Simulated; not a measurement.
Relaxation of a periodic cell of 17 atoms, Mg8NO8 (host MgO, host structure Fm-3m, interstitial N), to a largest force component of 0.08 eV/Å in at most 25 steps.

The calculation used DFT PBE-D3(BJ), scalar-relativistic, plane waves, PAW. Settings: accuracy low, cutoff 420 eV, k mesh 2x2x2, fermi-dirac smearing 0.05 eV, spin collinear.

```xyz
17
Lattice="0.0000 3.9240 3.9240 3.9240 0.0000 3.9240 3.9240 3.9240 0.0000" Properties=species:S:1:pos:R:3:forces:R:3
Mg 0.000 0.000 0.000 -0.05 -0.21 -0.11
O 1.962 1.962 1.962 -4.77 5.59 5.39
Mg 1.962 1.962 0.000 -3.00 3.66 -3.32
O 3.924 3.924 1.962 0.00 0.01 -0.01
Mg 1.962 0.000 1.962 -4.37 -4.44 4.78
O 3.924 1.962 3.924 -0.01 -0.01 0.00
Mg 3.924 1.962 1.962 2.55 2.48 2.21
O 5.886 3.924 3.924 0.01 0.01 0.00
Mg 0.000 1.962 1.962 0.10 0.12 0.22
O 1.962 3.924 3.924 -4.79 -4.90 -5.30
Mg 1.962 3.924 1.962 -0.10 -0.08 -0.07
O 3.924 5.886 3.924 5.08 5.06 -4.80
Mg 1.962 1.962 3.924 -0.21 -0.05 -0.09
O 3.924 3.924 5.886 5.54 -4.80 5.31
Mg 3.924 3.924 3.924 3.47 -2.81 -3.07
O 5.886 5.886 5.886 0.01 0.00 -0.01
N 2.891 4.863 4.909 0.54 0.37 -1.15
```

Task: Where does it end, and by what steps?

Result: The forces met the threshold. The force dipped under the threshold on the way, but the program's further checks kept it going. Limits of this set-up: coarse k mesh, low accuracy level. After 15 steps the energy has fallen by 8.917 eV; N17 moved furthest, 1.11 Å. Parted: Mg3–O10 (1.96 → 2.63 Å), Mg5–O10 (1.96 → 2.68 Å), Mg7–N17 (1.75 → 2.96 Å), O10–Mg15 (1.96 → 2.62 Å). Joined: Mg1–N17 (3.20 → 2.30 Å), Mg9–O10 (3.40 → 2.46 Å), Mg11–N17 (3.23 → 2.38 Å), Mg13–N17 (3.20 → 2.31 Å).

```tsv
step	energy less start (eV)	largest force component (eV/Å)	accepted
0	0.0000	5.590	yes
1	-3.1743	3.041	yes
2	-4.6435	0.596	yes
3	-4.8330	3.719	yes
4	-5.5359	3.899	yes
5	-6.2095	3.104	yes
6	-7.1060	2.536	yes
7	-7.5516	2.482	yes
8	-8.2024	0.987	yes
9	-8.5933	1.753	yes
10	-8.6553	1.694	yes
11	-8.8426	1.284	yes
12	-8.9147	0.121	yes
13	-8.9164	0.035	yes
14	-8.9168	0.053	yes
15	-8.9172	0.025	yes
```

```xyz
17
Lattice="0.0000 3.9240 3.9240 3.9240 0.0000 3.9240 3.9240 3.9240 0.0000" Properties=species:S:1:pos:R:3
Mg -0.026 0.102 0.110
O 2.053 1.996 2.002
Mg 2.033 2.104 0.069
O 3.988 3.994 2.043
Mg 2.023 0.060 2.128
O 3.993 2.034 3.999
Mg 3.979 2.019 2.028
O 5.949 3.987 3.983
Mg 0.105 2.067 2.070
O 1.549 3.503 3.456
Mg 2.070 4.034 1.895
O 3.970 5.933 4.025
Mg 2.063 1.931 4.035
O 3.959 4.016 5.928
Mg 4.061 3.996 3.994
O 5.955 5.952 5.966
N 2.253 4.222 4.265
```

Whether the end is a true minimum wasn't checked by a vibrational analysis.

Run time: 66 s on 1 thread of Intel(R) Xeon(R) 6975P-C (Granite Rapids), with other jobs on the host, peak memory 0.55 GiB.
